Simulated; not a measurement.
I need an equation of state with a fit of Yb₃PbO, space group Pm-3m. Use the program through its Python package. Use (first run): PBE, PAW, cutoff 463 eV, 5×5×5 k-points, Fermi-Dirac smearing of 0.1 eV.

```
CELL_PARAMETERS angstrom
4.85867 0.00000 0.00000
0.00000 4.85867 0.00000
0.00000 0.00000 4.85867
ATOMIC_POSITIONS crystal
Yb 0.00000 0.50000 0.50000
Yb 0.50000 0.00000 0.50000
Yb 0.50000 0.50000 0.00000
Pb 0.00000 0.00000 0.00000
O 0.50000 0.50000 0.50000
```

Script `eos_yb3pbo.py`:
```python
import dft as az
import numpy as np
from pymatgen.analysis.eos import EOS

vectors0 = np.array([
    [4.85867, 0.0, 0.0],
    [0.0, 4.85867, 0.0],
    [0.0, 0.0, 4.85867],
])
sites = [
    ("Yb", (0.0, 0.5, 0.5)),
    ("Yb", (0.5, 0.0, 0.5)),
    ("Yb", (0.5, 0.5, 0.0)),
    ("Pb", (0.0, 0.0, 0.0)),
    ("O", (0.5, 0.5, 0.5)),
]


def build(cell):
    crystal = az.Crystal(lattice=az.Lattice.of(cell))
    for symbol, position in sites:
        crystal = crystal.atom(symbol, position)
    return crystal


def main() -> None:
    volumes, energies, pressures = [], [], []
    for scale in np.linspace(0.95, 1.07, 5):
        cell = vectors0 * scale ** (1 / 3)
        job = (
            build(cell).calculation()
            .basis(17 * az.Ha)
            .functional("PBE")
            .occupations(az.OccupationsMethod.FERMI_DIRAC, width=0.1)
            .scf(max_iterations=60)
            .kpoints(5, 5, 5)
            .stress()
        )
        r = job.run().report
        volumes.append(abs(np.linalg.det(cell)) / len(sites))
        energies.append(r["free_energy_ev"] / len(sites))
        pressures.append(np.trace(r["stress_gpa"]) / 3)
        print(f"V = {volumes[-1]:8.4f} A^3/atom  F = {energies[-1]:.5f} eV/atom  P = {pressures[-1]:8.3f} GPa")

    for form in ["birch_murnaghan", "vinet"]:
        fit = EOS(eos_name=form).fit(volumes, energies)
        print(f"{form:18s} V0 {fit.v0:8.4f} A^3/atom  B0 {fit.b0_GPa:7.1f} GPa  B1 {fit.b1:5.2f}")


if __name__ == "__main__":
    main()
```

```console
$ python eos_yb3pbo.py
V =  21.7924 A^3/atom  F = -10772.74782 eV/atom  P =    2.406 GPa
V =  22.4806 A^3/atom  F = -10772.75393 eV/atom  P =    0.502 GPa
V =  23.1688 A^3/atom  F = -10772.75264 eV/atom  P =   -1.052 GPa
V =  23.8570 A^3/atom  F = -10772.74521 eV/atom  P =   -2.376 GPa
V =  24.5452 A^3/atom  F = -10772.73246 eV/atom  P =   -3.532 GPa
birch_murnaghan    V0  22.6938 A^3/atom  B0    53.4 GPa  B1  4.55
vinet              V0  22.6944 A^3/atom  B0    53.4 GPa  B1  4.46
```

A third-order Birch-Murnaghan fit through the 5 points has its minimum at 22.69 Å³ an atom, 1.1 % below the typed cell, with a bulk modulus of 53 GPa and dB/dP = 4.5. From that minimum the energy rises by 6.4 meV an atom on the compressed side and 21.8 meV on the expanded side.

Notes:
- Total energies depend on the potentials; only differences at equal settings carry meaning.
- Semilocal functionals put the nearly full 4f shell of Yb too close to the Fermi level.
- Pressure is positive in compression.
- Spin-orbit coupling, which matters for elements this heavy, is left out.
- The starting cell is as deposited in a crystallographic database; the results hold for this polymorph, which needn't be the stable one.
- Finished in 17 s on 1 thread of Intel(R) Xeon(R) 6975P-C (Granite Rapids) (shared host), peak memory 0.59 GiB.

(Lines on the test bed's own set-up are left out of the output.)
